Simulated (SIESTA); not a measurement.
**K2Ag under changes of volume**

One of the cells (41.412 Å³/atom); the others are scaled copies at fixed shape and fractional positions:

```
Ag K
1.0
     6.03265    0.00000    0.00000
    -3.01632    5.22442    0.00000
     0.00000    0.00000    3.94183
Ag K
1 2
Direct
  0.00000 0.00000 0.00000
  0.33333 0.66667 0.50000
  0.66667 0.33333 0.50000
```

The cell comes from a database or a generator and needn't be the stable form of this composition.

| Property | Result |
| --- | --- |
| Program | SIESTA 5.4.2 |
| Functional | PBE |
| Potentials or basis | PseudoDojo 0.4 standard (PBE files) |
| Basis | DZP (energy shift 0.003 Ry; two zetas on semicore shells; d shell added on K) |
| Grid cutoff | 800 Ry |
| Energy shift | 0.003 Ry |
| k mesh | 5 × 5 × 7 |
| Occupations | fermi-dirac, width 0.05 eV |
| Spin | no spin polarisation |

```tsv
volume (Å³/atom)	energy over the lowest point (meV/atom)	pressure (GPa)
38.164	0.00	0.1
38.976	0.04	-0.1
39.788	1.04	-0.3
41.412	5.27	-0.6
42.224	8.38	-0.7
43.036	?	?
```

Problem. What does the run at 43.036 Å³/atom give?

Solution. Energy over the lowest point 12.07 meV/atom; pressure -0.8 GPa.

Worked out: A Birch-Murnaghan fit of order 3 (a polynomial in V^(-2/3)) to the other rows has its minimum at 38.52 Å³/atom with B0 = V·E''(V) = 9.2 GPa and B' = 5.1 at fixed shape and positions, which overstates the stiffness. It gives 12.02 meV/atom at 43.036 Å³/atom, against the run's 12.07, and -dE/dV = -0.8 GPa, against -0.8.

Energies are extrapolated to zero smearing.

Caveats: short orbitals over semicore shells can move pressures by several GPa; the basis of atomic orbitals isn't converged, which shifts pressures, moduli and gaps.

Cost: 6 timed runs behind this (PBE single point; inputs of 3 atoms) took 63 to 82 s of wall time each (median 71 s), on one thread of Intel Xeon Platinum 8375C (Ice Lake). Launch command of the longest: `siesta < K2Ag.fdf > K2Ag.out 2>&1`. The hosts were shared with other jobs, which can slow a run.
